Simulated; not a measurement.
# Excited configurations of Au

Aim: excitation energies and quantum defects of the outer electron of Au, by total-energy differences.

Program: a radial shooting solver on a logarithmic mesh, Libxc functionals. Level of theory: scalar-relativistic Kohn-Sham, SCAN, spin-polarised, spherical densities, finite nucleus; open shells are filled with parallel spins first. These are calculated values, not measurements, unless marked.

2 further runs of the same task are left out: 2 that didn't finish.

## Step 1: Starting point

| Item | Value |
| --- | --- |
| element | gold (Z = 79) |
| charge | 0 |
| electrons | 79 |
| configuration | [Xe] 4f14 5d10 6s1 |
| nuclear rms radius | 5.4371 fm |

The outer shells:

Au
```
[Xe] core
4f [↑↓][↑↓][↑↓][↑↓][↑↓][↑↓][↑↓]
5d [↑↓][↑↓][↑↓][↑↓][↑↓]
6s [↑ ]
```

## Step 2: Ground configuration: [Xe] 4f14 5d10 6s1

The run's settings:

```text
Z 79
configuration [Xe] 4f14 5d10 6s1
relativity scalar-relativistic
functional scan,scan
spin polarised
nucleus finite rms 5.4371 fm
c 137.035999084
```

## Step 3: The ion: [Xe] 4f14 5d10

The run's settings:

```text
Z 79
configuration [Xe] 4f14 5d10
relativity scalar-relativistic
functional scan,scan
spin polarised
nucleus finite rms 5.4371 fm
c 137.035999084
```

## Step 4: Outer electron in 5f: [Xe] 4f14 5d10 5f1

Changes since step 3:

```diff
@@ -1,3 +1,3 @@
 Z 79
-configuration [Xe] 4f14 5d10
+configuration [Xe] 4f14 5d10 5f1
 relativity scalar-relativistic
```

## Step 5: Outer electron in 6p: [Xe] 4f14 5d10 6p1

The run's settings:

```text
Z 79
configuration [Xe] 4f14 5d10 6p1
relativity scalar-relativistic
functional scan,scan
spin polarised
nucleus finite rms 5.4371 fm
c 137.035999084
```

## Step 6: Outer electron in 6d: [Xe] 4f14 5d10 6d1

The run's settings:

```text
Z 79
configuration [Xe] 4f14 5d10 6d1
relativity scalar-relativistic
functional scan,scan
spin polarised
nucleus finite rms 5.4371 fm
c 137.035999084
```

## Step 7: Outer electron in 7p: [Xe] 4f14 5d10 7p1

The run's settings:

```text
Z 79
configuration [Xe] 4f14 5d10 7p1
relativity scalar-relativistic
functional scan,scan
spin polarised
nucleus finite rms 5.4371 fm
c 137.035999084
```

## Step 8: Outer electron in 7d: [Xe] 4f14 5d10 7d1

The run's settings:

```text
Z 79
configuration [Xe] 4f14 5d10 7d1
relativity scalar-relativistic
functional scan,scan
spin polarised
nucleus finite rms 5.4371 fm
c 137.035999084
```

## Step 9: Outer electron in 7f: [Xe] 4f14 5d10 7f1

The run's settings:

```text
Z 79
configuration [Xe] 4f14 5d10 7f1
relativity scalar-relativistic
functional scan,scan
spin polarised
nucleus finite rms 5.4371 fm
c 137.035999084
```

**Question.** What will these runs give? Wanted: for each run, outer orbital; excitation; binding; n*; quantum defect; <r>.

As calculated:

```csv
outer orbital,excitation (eV),binding (eV),n*,quantum defect,<r> (bohr)
5f,8.954,0.894,3.902,1.098,17.91
6p,5.718,4.129,1.815,4.185,4.466
6d,8.335,1.512,3.000,3.000,10.68
7p,8.072,1.776,2.768,4.232,11.26
7d,8.928,0.920,3.847,3.153,20.45
7f,9.416,0.431,5.619,1.381,46.08
```

In words: Binding is E(ion) − E, and n* = 1/√(2·binding) in atomic units. The Δ-SCF energy to the ion that was run is 9.847 eV (NIST's first ionisation energy, to the ion's ground state: 9.226 eV, measured). Mean quantum defects: f 1.24, p 4.21, d 3.08. They fall with l, since high-l orbitals stay out of the core. Self-interaction in the functional shifts them, so they are the method's values and not measured ones.

**Sources of the measured values.**

From NIST: ionisation energy of Au 9.22555 eV.

Time and hardware: 8 timed runs behind this took 0.3 to 0.51 s of wall time each (median 0.35 s), on one thread (processor not recorded).
